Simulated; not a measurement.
MoPd: equation of state with LDA

Crystal: MoPd.

```
Pd Mo
1.0
     1.38767    0.80117    4.64477
    -1.38767    0.80117    4.64477
     0.00000   -1.60234    4.64477
Pd Mo
1 1
Direct
  0.50000 0.50000 0.50000
  0.00000 0.00000 0.00000
```

The cell comes from a database or a generator and needn't be the stable form of this composition.

- Program: an electronic-structure code
- Task: equation of state
- Functional: LDA
- Potentials or basis: built-in PAW
- Cutoff: 420 eV
- Density cutoff: 1680 eV
- k mesh: 11 × 11 × 11
- Occupations: fermi-dirac, width 0.05 eV
- Spin: no spin polarisation

```
Equilibrium volume                        : 14.51 Å³/atom (rough: see the caveat)
Bulk modulus at fixed shape and positions : 266 GPa (rough)
```

Energy against volume, from the lowest point:
| volume (Å³/atom) | energy (meV/atom) |
| --- | --- |
| 14.562 | 0.00 |
| 14.872 | 7.06 |
| 15.182 | 23.62 |
| 15.492 | 48.56 |
| 15.801 | 80.92 |
| 16.111 | 119.82 |
| 16.421 | 164.48 |

All runs of the series together: 62 s on 2 threads of Intel(R) Xeon(R) Processor @ 2.50GHz (Skylake/Cascade Lake), on a shared host.

Caveat: the minimum lies near or beyond the end of the volumes run; the cell was scaled at fixed shape and fractional positions, which overstates the stiffness of a crystal with free parameters, most of all of layers and chains.
